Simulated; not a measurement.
# Pd2PtS3: from a guess to a relaxed structure, part 3 of 3

Where does this trial cell of Pd2PtS3 go when cell and atoms are let free?

DFT PBE, scalar-relativistic, plane waves, PAW.

## Step 6: Relaxation on the finer mesh

The end of the coarse run is made exact in the group found at a tolerance of 0.06 Å and reduced to its primitive cell.

input.yaml

```yaml
crystal:
  lattice:
    - [3.1180460403, 0.0, 0.0]
    - [0.0, 3.1180460403, 0.0]
    - [0.0, 0.0, 9.3106232653]
  atoms:
    - { symbol: Pd, position: [0.5, 0.5, 0.8354731215] }
    - { symbol: Pd, position: [0.5, 0.5, 0.1645268785] }
    - { symbol: Pt, position: [0.5, 0.5, 0.5] }
    - { symbol: S, position: [0.0, 0.0, 0.0] }
    - { symbol: S, position: [0.0, 0.0, 0.6643412634] }
    - { symbol: S, position: [0.0, 0.0, 0.3356587366] }
basis:
  ecutwfc: 420
kpoints:
  mp_grid: { grid: [12, 12, 4] }
hamiltonian:
  xc: pbe
scf:
  occupations: { method: gaussian, width: 0.1 }
output:
  forces: true
  stress: true
  eigenvalues: true
  write_density: true
  write_potential: true
  elf: true
  volumetric_format: npy
relax:
  adjacent_minimum: "off"
  f_tol: 0.01
  max_steps: 80
  cell: { stress_tol: 0.05 }
```

Launch:

```sh
> dft run input.yaml --threads 1 --pin off --max-ram 2560MiB --backend cpu --events-out ev --progress --plain --runs-dir out
```

The program printed:

```text
Warning: RAYON_NUM_THREADS=1 ignored (pool sized by the plan → 1); use --threads N
Engine: dft, aarch64-unknown-linux-gnu
Pseudopotentials: kind: paw
Pseudopotential: Pd, paw, valence charge 18, recommended cutoff 420 eV (normal), Pd.paw
Pseudopotential: Pt, paw, valence charge 18, recommended cutoff 420 eV (normal), Pt.paw
Pseudopotential: S, paw, valence charge 6, recommended cutoff 420 eV (normal), S.paw
Functional definition: PBE
  parameter kappa = 0.804
  parameter beta = 0.06672455060314922
  exchange = pbe_x(kappa = kappa, mu = beta*pi^2/3)
  correlation = pbe_c(beta = beta)
Crystal: 6 atoms, lattice volume = 90.520 Å³
Basis set: ecut = 420 eV, 1799 PW (Γ), exchange–correlation on 48×48×128 points (8 copies of the dense FFT grid, shifted against one another)
Bands: 44, of which v1, the nominal top of the filled ones, is band 36 counted from 1 (35 counted from 0)
Symmetry: 16 space group operations
Space group: P4/mmm (ITA 123), of the structure as read, at distance tolerance 4.5e-5 Å
k-points: 84 of 576
Non-local potential: Pd, projectors of the file, l = 0: 2, l = 1: 2, l = 2: 2, l = 3: 1
Non-local potential: Pt, projectors of the file, l = 0: 3, l = 1: 2, l = 2: 2, l = 3: 1
Non-local potential: S, projectors of the file, l = 0: 2, l = 1: 2, l = 2: 2
PAW form: soft (Blöchl's): semilocal exchange-correlation on the pseudo side does not see the compensation charge
PAW one-centre angular grid: Pd, 590 points (default); XC on 64 Gauss nodes
PAW one-centre angular grid: Pt, 590 points (default); XC on 64 Gauss nodes
PAW one-centre angular grid: S, 110 points (default); XC on 64 Gauss nodes
Initial density: superposition of atomic densities (neutral atoms: chi_scale 0, normalization atom), corrected by the library's trained network
Initial wavefunctions: pseudopotential atomic-orbital guess
Functional: x = pbe(κ = 0.804, μ = 0.2195149727645171), c = pbe(β = 0.06672455060314922)
SCF iter   1: F=—  HF=-29173.802434 eV  |F-HF|=—  |Δ(HF+E_count)|=         —  Δρ=6.61e-3  dr2=9.03e-2  ethr=1.77e-3  ⟨swp⟩=6.5  Hψ=14396  notcnv=0  defer=8
preconditioner: auto → Kerker (q_TF=auto, 2.626 Å⁻¹)  [metal: Δε(μ)=0.008 eV  Ē_g=8.269 eV  σ=0.100 eV  W_gap=0.04  n_scr=26 (ndim 8)  ℏωp=27.0 eV  f_vac=0.000  D(μ)=2.81/eV (n_scr^D=18)]
SCF iter   2: F=—  HF=-29173.795802 eV  |F-HF|=—  |Δ(HF+E_count)|=   6.63e-3  Δρ=3.12e-3  dr2=2.68e-2  ethr=1.25e-4  ⟨swp⟩=1.0  Hψ=4368  notcnv=0  defer=15
SCF iter   3: F=—  HF=-29173.792867 eV  |F-HF|=—  |Δ(HF+E_count)|=   2.94e-3  Δρ=7.53e-4  dr2=2.74e-3  ethr=3.72e-5  ⟨swp⟩=1.0  Hψ=3509  notcnv=0  defer=15
SCF iter   4: F=—  HF=-29173.792608 eV  |F-HF|=—  |Δ(HF+E_count)|=   2.60e-4  Δρ=2.17e-4  dr2=2.13e-4  ethr=3.81e-6  ⟨swp⟩=1.1  Hψ=3527  notcnv=0  defer=15
SCF iter   5: F=—  HF=-29173.792596 eV  |F-HF|=—  |Δ(HF+E_count)|=   1.20e-5  Δρ=6.31e-5  dr2=2.14e-5  ethr=2.96e-7  ⟨swp⟩=1.2  Hψ=3568  notcnv=0  defer=15
SCF iter   6: F=—  HF=-29173.792548 eV  |F-HF|=—  |Δ(HF+E_count)|=   4.72e-5  Δρ=1.64e-5  dr2=3.45e-7  ethr=2.97e-8  ⟨swp⟩=1.2  Hψ=3538  notcnv=0  defer=15
SCF iter   7: F=-29173.792548 eV  HF=-29173.792548 eV  |F-HF|=1.16e-8  |Δ(HF+E_count)|=   2.07e-8  Δρ=4.58e-6  dr2=2.68e-8  ethr=1.39e-10  ⟨swp⟩=11.7  Hψ=23365  notcnv=0
SCF 1 converged in 7 iterations: F = -29173.792548 eV  dr2 = 2.68e-8
relax step   1: F+E_penalty+E_count = -29173.79254835 eV  Δ(F+E_penalty+E_count) = +0.000e0 eV  max|allowed force component| = 4.550e-2 eV/Å  Δτ_max = 0.0000 Å  P = +0.232 GPa  Ω = 90.520 Å³  (7 SCF iters, dr2 threshold 1.00e-7 eV, accepted)
Crystal: 6 atoms, lattice volume = 90.723 Å³
Basis set: ecut = 420 eV, 1807 PW (Γ), exchange–correlation on 48×48×128 points (8 copies of the dense FFT grid, shifted against one another)
Initial density: handed on by an earlier stage of this run
Initial wavefunctions: those handed on with the density
iter 1 solved again at ethr=2.68e-6 eV; its pass at ethr=3.10e-3 eV (dr2=1.93e-3 eV) is discarded
SCF iter   1: F=—  HF=-29173.793205 eV  |F-HF|=—  |Δ(HF+E_count)|=         —  Δρ=7.29e-4  dr2=1.91e-3  ethr=2.68e-6  ⟨swp⟩=2.0  Hψ=15003  notcnv=0
preconditioner: auto → Kerker (q_TF=auto, 2.625 Å⁻¹)  [metal: Δε(μ)=0.006 eV  Ē_g=8.233 eV  σ=0.100 eV  W_gap=0.03  n_scr=26 (ndim 8)  ℏωp=27.0 eV  f_vac=0.000  D(μ)=2.90/eV (n_scr^D=18)]
SCF iter   2: F=—  HF=-29173.793134 eV  |F-HF|=—  |Δ(HF+E_count)|=   7.09e-5  Δρ=3.55e-4  dr2=6.91e-4  ethr=2.66e-6  ⟨swp⟩=1.0  Hψ=3696  notcnv=0
SCF iter   3: F=—  HF=-29173.793090 eV  |F-HF|=—  |Δ(HF+E_count)|=   4.41e-5  Δρ=7.59e-5  dr2=6.26e-5  ethr=9.59e-7  ⟨swp⟩=1.0  Hψ=3696  notcnv=0
SCF iter   4: F=—  HF=-29173.793045 eV  |F-HF|=—  |Δ(HF+E_count)|=   4.49e-5  Δρ=3.61e-5  dr2=2.85e-6  ethr=8.69e-8  ⟨swp⟩=1.0  Hψ=3696  notcnv=0
SCF iter   5: F=—  HF=-29173.793045 eV  |F-HF|=—  |Δ(HF+E_count)|=   4.51e-7  Δρ=1.63e-5  dr2=4.36e-7  ethr=3.96e-9  ⟨swp⟩=2.2  Hψ=5515  notcnv=0
SCF iter   6: F=-29173.793045 eV  HF=-29173.793045 eV  |F-HF|=5.78e-9  |Δ(HF+E_count)|=   5.59e-8  Δρ=3.75e-6  dr2=1.30e-8  ethr=5.64e-10  ⟨swp⟩=7.5  Hψ=20498  notcnv=0
the search or the solves at the SCF's close seem to have found levels that the self-consistency loop had missed (the run counts 1). By its estimate they hold under 1e-12 electrons; where the run keeps them, the occupations were computed again with them
SCF 2 converged in 6 iterations: F = -29173.793045 eV  dr2 = 1.30e-8
relax step   2: F+E_penalty+E_count = -29173.79304478 eV  Δ(F+E_penalty+E_count) = -4.964e-4 eV  max|allowed force component| = 1.766e-2 eV/Å  Δτ_max = 0.0048 Å  P = -0.131 GPa  Ω = 90.723 Å³  energy of the carried Pulay correction = -5.172e-5 eV  (6 SCF iters, dr2 threshold 4.06e-7 eV, accepted)
Crystal: 6 atoms, lattice volume = 90.614 Å³
iter 1 solved again at ethr=4.35e-7 eV; its pass at ethr=3.10e-3 eV (dr2=3.14e-4 eV) is discarded
SCF iter   1: F=—  HF=-29173.793223 eV  |F-HF|=—  |Δ(HF+E_count)|=         —  Δρ=4.42e-4  dr2=3.24e-4  ethr=4.35e-7  ⟨swp⟩=2.3  Hψ=14547  notcnv=0
preconditioner: auto → Kerker (q_TF=auto, 2.626 Å⁻¹)  [metal: Δε(μ)=0.006 eV  Ē_g=8.240 eV  σ=0.100 eV  W_gap=0.03  n_scr=26 (ndim 8)  ℏωp=27.0 eV  f_vac=0.000  D(μ)=2.91/eV (n_scr^D=18)]
SCF iter   2: F=—  HF=-29173.793212 eV  |F-HF|=—  |Δ(HF+E_count)|=   1.08e-5  Δρ=2.20e-4  dr2=1.04e-4  ethr=4.35e-7  ⟨swp⟩=1.0  Hψ=3696  notcnv=0
SCF iter   3: F=—  HF=-29173.793203 eV  |F-HF|=—  |Δ(HF+E_count)|=   9.05e-6  Δρ=3.82e-5  dr2=1.00e-5  ethr=1.45e-7  ⟨swp⟩=1.0  Hψ=3696  notcnv=0
SCF iter   4: F=—  HF=-29173.793163 eV  |F-HF|=—  |Δ(HF+E_count)|=   3.97e-5  Δρ=1.72e-5  dr2=1.07e-6  ethr=1.39e-8  ⟨swp⟩=1.0  Hψ=3697  notcnv=0
SCF iter   5: F=—  HF=-29173.793163 eV  |F-HF|=—  |Δ(HF+E_count)|=   1.10e-7  Δρ=5.53e-6  dr2=7.48e-8  ethr=1.49e-9  ⟨swp⟩=1.6  Hψ=4382  notcnv=0
SCF iter   6: F=-29173.793163 eV  HF=-29173.793163 eV  |F-HF|=2.15e-9  |Δ(HF+E_count)|=   7.21e-9  Δρ=1.13e-6  dr2=2.87e-9  ethr=6.04e-11  ⟨swp⟩=6.9  Hψ=18748  notcnv=0
SCF 3 converged in 6 iterations: F = -29173.793163 eV  dr2 = 2.87e-9
relax step   3: F+E_penalty+E_count = -29173.79316335 eV  Δ(F+E_penalty+E_count) = -1.186e-4 eV  max|allowed force component| = 1.699e-3 eV/Å  Δτ_max = 0.0032 Å  P = +0.034 GPa  Ω = 90.614 Å³  energy of the carried Pulay correction = -2.399e-5 eV  (6 SCF iters, dr2 threshold 4.35e-8 eV, accepted)
Initial wavefunctions: pseudopotential atomic-orbital guess (no wavefunctions were taken with the density)
iter 1 solved again at ethr=4.08e-8 eV; its pass at ethr=3.10e-3 eV (dr2=2.94e-5 eV) is discarded
SCF iter   1: F=—  HF=-29173.793221 eV  |F-HF|=—  |Δ(HF+E_count)|=         —  Δρ=3.51e-5  dr2=2.97e-8  ethr=4.08e-8  ⟨swp⟩=3.0  Hψ=23580  notcnv=0
SCF iter   2: F=—  HF=-29173.793183 eV  |F-HF|=—  |Δ(HF+E_count)|=   3.80e-5  Δρ=1.78e-5  dr2=8.44e-9  ethr=4.13e-11  ⟨swp⟩=2.0  Hψ=6556  notcnv=0
SCF iter   3: F=—  HF=-29173.793184 eV  |F-HF|=—  |Δ(HF+E_count)|=   9.79e-7  Δρ=1.05e-6  dr2=4.13e-10  ethr=1.17e-11  ⟨swp⟩=2.0  Hψ=5073  notcnv=0
SCF iter   4: F=—  HF=-29173.793184 eV  |F-HF|=—  |Δ(HF+E_count)|=   2.78e-9  Δρ=2.23e-7  dr2=1.60e-10  ethr=1.00e-12  ⟨swp⟩=1.0  Hψ=3696  notcnv=0
iter 5 did not close the SCF: its close was put off for the readings that it lacked (scf_convergence_deferred on its scf_iter line)
SCF iter   5: F=-29173.793184 eV  HF=-29173.793184 eV  |F-HF|=1.09e-11  |Δ(HF+E_count)|=  2.18e-11  Δρ=8.81e-8  dr2=9.04e-12  ethr=1.00e-12  ⟨swp⟩=1.0  Hψ=3696  notcnv=0
iter 6 did not close the SCF: its close was put off for the readings that it lacked (scf_convergence_deferred on its scf_iter line)
SCF iter   6: F=-29173.793184 eV  HF=-29173.793184 eV  |F-HF|=7.28e-12  |Δ(HF+E_count)|=  3.64e-12  Δρ=4.52e-8  dr2=2.23e-12  ethr=1.00e-12  ⟨swp⟩=1.0  Hψ=3696  notcnv=0
iter 7 did not close the SCF: its close was put off for the readings that it lacked (scf_convergence_deferred on its scf_iter line)
SCF iter   7: F=-29173.793184 eV  HF=-29173.793184 eV  |F-HF|=0.00e0  |Δ(HF+E_count)|=  3.64e-12  Δρ=1.64e-8  dr2=2.33e-13  ethr=1.00e-12  ⟨swp⟩=1.0  Hψ=3696  notcnv=0
iter 8 did not close the SCF: its close was put off for the readings that it lacked (scf_convergence_deferred on its scf_iter line)
SCF iter   8: F=-29173.793184 eV  HF=-29173.793184 eV  |F-HF|=1.09e-11  |Δ(HF+E_count)|=  3.64e-12  Δρ=2.74e-9  dr2=1.02e-14  ethr=1.00e-12  ⟨swp⟩=1.0  Hψ=3696  notcnv=0
SCF iter   9: F=-29173.793184 eV  HF=-29173.793184 eV  |F-HF|=1.46e-11  |Δ(HF+E_count)|=  1.09e-11  Δρ=4.00e-10  dr2=1.81e-16  ethr=1.00e-12  ⟨swp⟩=2.0  Hψ=9689  notcnv=0
SCF 4 converged in 9 iterations: F = -29173.793184 eV  dr2 = 1.81e-16
relax step   4: F+E_penalty+E_count = -29173.79318441 eV  Δ(F+E_penalty+E_count) = -2.106e-5 eV  max|allowed force component| = 1.715e-3 eV/Å  Δτ_max = 0.0000 Å  P = +0.034 GPa  Ω = 90.614 Å³  stress off target by 4.23e-2 GPa  SCF on the basis re-selected at this cell (its energy is not comparable with the rows above)  (9 SCF iters)
basis re-selected at this cell: Δ(F+E_penalty+E_count) = -2.106e-5 eV, ΔP = -0.000 GPa vs the last step (what re-selecting the basis moved, of the pressure what is left beyond the Pulay correction that the steps carried, after the strain that the cell walked since its last selection, with what the two solves' SCF thresholds leave and, on support functions, any second-order correction that the steps lacked; it is no measure of the basis error at this ecutwfc). This SCF's stress stands 4.23e-2 GPa from its target on what of the cell is left free (relax.cell.stress_tol is 5.00e-2 GPa) and its largest allowed force component is 1.71e-3 eV/Å (relax.f_tol is 1.00e-2 eV/Å): within both
SCF converged after 9 iterations
Free energy (F): -29173.793184 eV
Harris-Foulkes:  -29173.793184 eV  (|F-HF|=1.46e-11)
Internal energy: -29173.778651 eV  (E = F + TS)
E sigma→0 (E₀):  -29173.785918 eV
Entropy (-TS):   -0.014534 eV (-2.422 meV/atom)
Fermi energy:    15.812405 eV
--- Per-component energies (eV) ---
  E_band       = -547.193810
  E_kinetic    = 1980.253300
  E_local      = -6598.255849  (includes V_loc(G=0)·N_el)
  E_nonlocal   = 727.846031
  E_hartree    = 2645.836908
  E_xc         = -887.291122
  E_vxc        = -984.544336  (∫ρ·V_xc dr)
  E_paw        = -18757.102069  (= ΣΔE_a)
  E_vpaw       = -964.167395  (= ΣTr[D̂ρ^β])
  E_aug_tail   = 0.000623  (compensation charges beyond the density's cutoff)
  E_ewald      = -8285.066473
  E_smearing   = -0.014534  (= −TS)
  E_closure    = 0.000000  (closes the sum)
  Σ components = -29173.793184   (vs F -29173.793184, Δ=0.00e0)
--- Forces (eV/Å), atoms counted from 1 ---
  atom   1  Pd     0.00000000     0.00000000    -0.00066539
  atom   2  Pd     0.00000000     0.00000000     0.00066539
  atom   3  Pt     0.00000000     0.00000000     0.00000000
  atom   4  S     -0.00000000    -0.00000000     0.00000000
  atom   5  S      0.00000000     0.00000000    -0.00171460
  atom   6  S      0.00000000     0.00000000     0.00171460
  max |Σ_I F_I| component: 2.17e-19 eV/Å
--- Stress (GPa, compression-positive) ---
        0.042264       0.000000       0.000000
        0.000000       0.042264       0.000000
        0.000000       0.000000       0.017898
  P = ⅓ Tr σ = 0.0341 GPa (0.341 kbar)
--- Band table (eV; the first three rows and the last of 84) ---
  k-point 0: bands = ["-82.6577", "-68.6969", "-68.6950", "-36.9255", "-36.8852", "-36.8852", "-34.4672", "-34.4350", "-34.4228", "-34.4228", "-34.4202", "-34.4202", "0.0696", "1.2119", "1.2406", "8.1827", "8.8331", "11.0510", "11.3733", "11.5754", "11.5754", "11.7644", "11.9058", "11.9058", "11.9596", "13.6360", "13.6586", "13.6586", "13.7649", "13.7978", "13.8215", "13.8561", "13.8561", "13.9219", "14.1213", "16.4888", "16.4888", "16.7615", "16.7615", "17.3899", "20.2723", "20.5109", "22.3360", "22.7629"]
  k-point 1: bands = ["-82.6577", "-68.6969", "-68.6950", "-36.9255", "-36.8852", "-36.8852", "-34.4671", "-34.4351", "-34.4228", "-34.4228", "-34.4202", "-34.4202", "0.1304", "0.8413", "1.5792", "7.6661", "9.6103", "11.0556", "11.2615", "11.4811", "11.4811", "11.7361", "11.9841", "12.1274", "12.1274", "13.1212", "13.1212", "13.4866", "13.5327", "13.6446", "13.7377", "13.8163", "14.4473", "14.4473", "14.4550", "15.9419", "15.9419", "17.1545", "17.1545", "17.8397", "19.7792", "20.9416", "22.1785", "23.0341"]
  k-point 2: bands = ["-82.6577", "-68.6969", "-68.6950", "-36.9255", "-36.8852", "-36.8852", "-34.4670", "-34.4352", "-34.4228", "-34.4228", "-34.4202", "-34.4202", "0.2231", "0.6296", "1.7279", "7.3865", "10.4386", "10.8615", "11.0603", "11.4233", "11.4233", "11.7121", "12.0041", "12.5018", "12.5018", "12.6380", "12.6380", "13.2252", "13.2667", "13.6571", "13.7147", "13.8270", "14.6317", "15.0132", "15.0132", "15.3752", "15.3752", "17.3498", "17.3498", "18.3850", "19.3347", "21.2212", "22.0814", "23.3611"]
  k-point 83: bands = ["-82.6540", "-68.6906", "-68.6888", "-36.9459", "-36.9459", "-36.9132", "-34.4730", "-34.4730", "-34.4698", "-34.4698", "-34.4559", "-34.4255", "2.4660", "2.7842", "3.8306", "8.6172", "8.6172", "8.6915", "9.5205", "9.5205", "9.5616", "9.5616", "11.8753", "11.9496", "12.1074", "12.4038", "13.5668", "13.5668", "13.6749", "13.6749", "14.5082", "14.5318", "14.6217", "14.7827", "16.0193", "16.4003", "17.0523", "17.0523", "17.0868", "17.3620", "18.1871", "18.3841", "18.3841", "18.4425"]
--- Relaxed structure (3 steps of the walk, 3 accepted, 1 SCFs on fresh bases) ---
  F+E_penalty+E_count = -29173.79318441 eV   max|allowed force component| = 1.715e-3 eV/Å   (the final SCF, on the basis selected at the relaxed cell)
  cell:  # Å, volume = 90.6142 Å³
    - [3.1154069528168957, -1.671802954633584e-35, 0.0]
    - [-1.671802954633584e-35, 3.1154069528168957, 0.0]
    - [0.0, 0.0, 9.336129529751261]
  atoms:
    - { symbol: Pd, position: [0.5, 0.5, 0.8349214563533469] }
    - { symbol: Pd, position: [0.5, 0.5, 0.16507854364665303] }
    - { symbol: Pt, position: [0.5, 0.5, 0.5] }
    - { symbol: S, position: [4.2424741617929206e-36, -6.1324863476153595e-37, 0.0] }
    - { symbol: S, position: [-5.8308886583883746e-37, 1.105858193832278e-37, 0.6649207081614483] }
    - { symbol: S, position: [-4.624497901480435e-37, 4.725030464556097e-37, 0.3350792918385517] }
```

Wall time 79 s (1 thread of Arm Neoverse V2, shared host); peak memory 0.53 GiB.

Relaxation path:

```
step  E - E(step 1) (eV/cell)  largest force component (eV/Å)  pressure (GPa)  volume (Å³)
   1                   0.0000                          0.0455            0.23        90.52
   2                  -0.0005                          0.0177           -0.13        90.72
   3                  -0.0006                          0.0017            0.03        90.61
   4                  -0.0006                          0.0017            0.03        90.61
```

Step 1 is the start. Step 4 repeats the geometry before it on a plane-wave basis chosen anew for that cell, so its energy need not be comparable with the rows above.

|  | before | after | change |
| --- | --- | --- | --- |
| a (Å) | 3.118 | 3.115 | -0.1 % |
| b (Å) | 3.118 | 3.115 | -0.1 % |
| c (Å) | 9.311 | 9.336 | +0.3 % |
| volume (Å³/atom) | 15.09 | 15.10 | +0.1 % |
| shortest distance (Å) | 2.684 | 2.688 | +0.1 % |
| space group (0.01 Å) | P4/mmm | P4/mmm | same |

The run keeps the 16 symmetry operations of the start, so it could not have lowered the symmetry.

Density in a lattice plane of the grid's cell (edges 3.12 and 9.34 Å, at 0.500 of the third edge), which holds Pd and Pt.

Ten even steps from '0' (0.14 e/Å³) to '9' (13.52 e/Å³):
```
00000000
00024200
00179710
00158510
00001000
00000000
00000000
00000000
00035300
00168610
00035300
00000000
00000000
00000000
00001000
00158510
00179710
00024200
00000000
00000000
```
Columns run along the first of these edges and rows up along the second, over one cell in 8 and 20 even steps from the bottom left corner. Atoms in the plane (fractional): Pd at (0.50, 0.83), Pd at (0.50, 0.17), Pt at (0.50, 0.50).

ELF in the same plane.

Ten even steps from '0' (0.09) to '9' (0.68):
```
00013100
00368630
01762671
01575751
00156510
00001000
00011100
01246421
02589852
13799973
02589852
01246421
00011100
00001000
00156510
01575751
01762671
00368630
00013100
00000000
```
Columns run along the first of these edges and rows up along the second, over one cell in 8 and 20 even steps from the bottom left corner. Atoms in the plane (fractional): Pd at (0.50, 0.83), Pd at (0.50, 0.17), Pt at (0.50, 0.50).

Both are smooth fields of the valence electrons: close to the nuclei they are not physical.

Maxima of ELF outside the ion cores: 0.85 in the shell around S, 0.8 Å from S.

## Step 7: A run with other settings

input.yaml

```yaml
crystal:
  lattice:
    - [3.1154069528, 0.0, 0.0]
    - [0.0, 3.1154069528, 0.0]
    - [0.0, 0.0, 9.3361295298]
  atoms:
    - { symbol: Pd, position: [0.5, 0.5, 0.8349214564] }
    - { symbol: Pd, position: [0.5, 0.5, 0.1650785436] }
    - { symbol: Pt, position: [0.5, 0.5, 0.5] }
    - { symbol: S, position: [0.0, 0.0, 0.0] }
    - { symbol: S, position: [0.0, 0.0, 0.6649207082] }
    - { symbol: S, position: [0.0, 0.0, 0.3350792918] }
  symmetry: { detect: false }
kpoints:
  mp_grid: { grid: [12, 12, 4] }
hamiltonian:
  xc: lda
scf:
  occupations: { method: gaussian, width: 0.1 }
  convergence: { dr2_threshold: 0.0001 }
output:
  forces: true
  eigenvalues: true
  stress: true
```

Launch:

```sh
> dft run input.yaml --threads 1 --pin off --max-ram 2560MiB --backend cpu --events-out ev --progress --plain --runs-dir out
```

The program printed, shortened:

```text
Warning: scf.convergence.dr2_threshold = 1e-4 eV is looser than this run's default, which is 1e-7 eV or tighter. The error in the forces grows as the threshold's square root, so leave the key out unless less accurate forces are enough
Warning: output.stress: scf.convergence.dr2_threshold = 1e-4 eV is looser than the 6e-10 eV advised for a printed stress (1e-10 eV for each atom of the cell: 6). What an SCF threshold leaves in a stress goes as its square root, and in the free energy as the threshold itself, and one [...]
Warning: RAYON_NUM_THREADS=1 ignored (pool sized by the plan → 1); use --threads N
[...]
[... 1 set-up line as earlier in the session ...]
[...]
Free energy (F): -28542.157380 eV
[...]
E sigma→0 (E₀):  -28542.150230 eV
Entropy (-TS):   -0.014298 eV (-2.383 meV/atom)
Fermi energy:    15.529217 eV
[...]
--- Forces (eV/Å), atoms counted from 1 ---
  atom   1  Pd    -0.00000005    -0.00000005     0.00788502
  atom   2  Pd    -0.00000005     0.00000010    -0.00788036
  atom   3  Pt    -0.00000022     0.00000010    -0.00000334
  atom   4  S     -0.00000008     0.00000000    -0.00000886
  atom   5  S      0.00000019     0.00000016    -0.00261225
  atom   6  S      0.00000000     0.00000009     0.00262067
[...]
--- Stress (GPa, compression-positive) ---
      -10.681749       0.000005      -0.000001
        0.000005     -10.681754      -0.000001
       -0.000001      -0.000001     -10.714383
  P = ⅓ Tr σ = -10.6926 GPa (-106.926 kbar)
--- Band table (eV; the first three rows and the last of 292) ---
[...]
```

Wall time 97 s (1 thread of Arm Neoverse V2, shared host); peak memory 0.93 GiB.

## Step 8: Checking the result

This run ends as converged, with warnings (force scf threshold loose, stress scf threshold loose). Its log warns: «scf.convergence.dr2_threshold = 1e-4 eV is looser than this run's default, which is 1e-7 eV or tighter. The error in the forces grows as the threshold's square root ...»

In the input, scf.convergence.dr2_threshold is 0.0001. The tolerance lets an unconverged density pass as converged.

To undo it: delete scf.convergence.dr2_threshold (the default then holds).

| run | ending | energy change | pressure (GPa) | gap (eV) | force (eV/Å) | cycles | time |
| --- | --- | --- | --- | --- | --- | --- | --- |
| step 6 | converged | - | 0.0 | 0.00 | 0.00 | - | 79 s |
| altered | converged | not comparable | -10.7 | 0.00 | 0.01 | 6 | 97 s |

A change of functional puts the total energy on another scale; the pressure goes from 0.0 to -10.7 GPa. At this fixed cell a lower pressure means that this functional prefers a smaller volume than the reference.

## Step 9: What came out

The summary covers parts 1 to 3. Changes of volume or cell count from the first structure of part 1.

| quantity | value |
| --- | --- |
| symmetry at the end (tolerance 0.05 Å) | space group P4/mmm (No. 123) |
| conventional cell | a = 3.115 Å, b = 3.115 Å, c = 9.336 Å, α = 90.00°, β = 90.00°, γ = 90.00° |
| volume | 15.10 Å³/atom |
| energy over the elements | +0.19 eV/atom |
| gap on the mesh | none (metal) |

What this shows: The space group P4/mmm (No. 123) is kept, and the volume per atom shrinks by 32.3 % from the first guess. With a positive formation energy it can't be a ground state. No finished test with a distortion of lower symmetry is shown, so the end may be a saddle point. The runs treat Pt without spin-orbit coupling. Other magnetic orders were not searched.
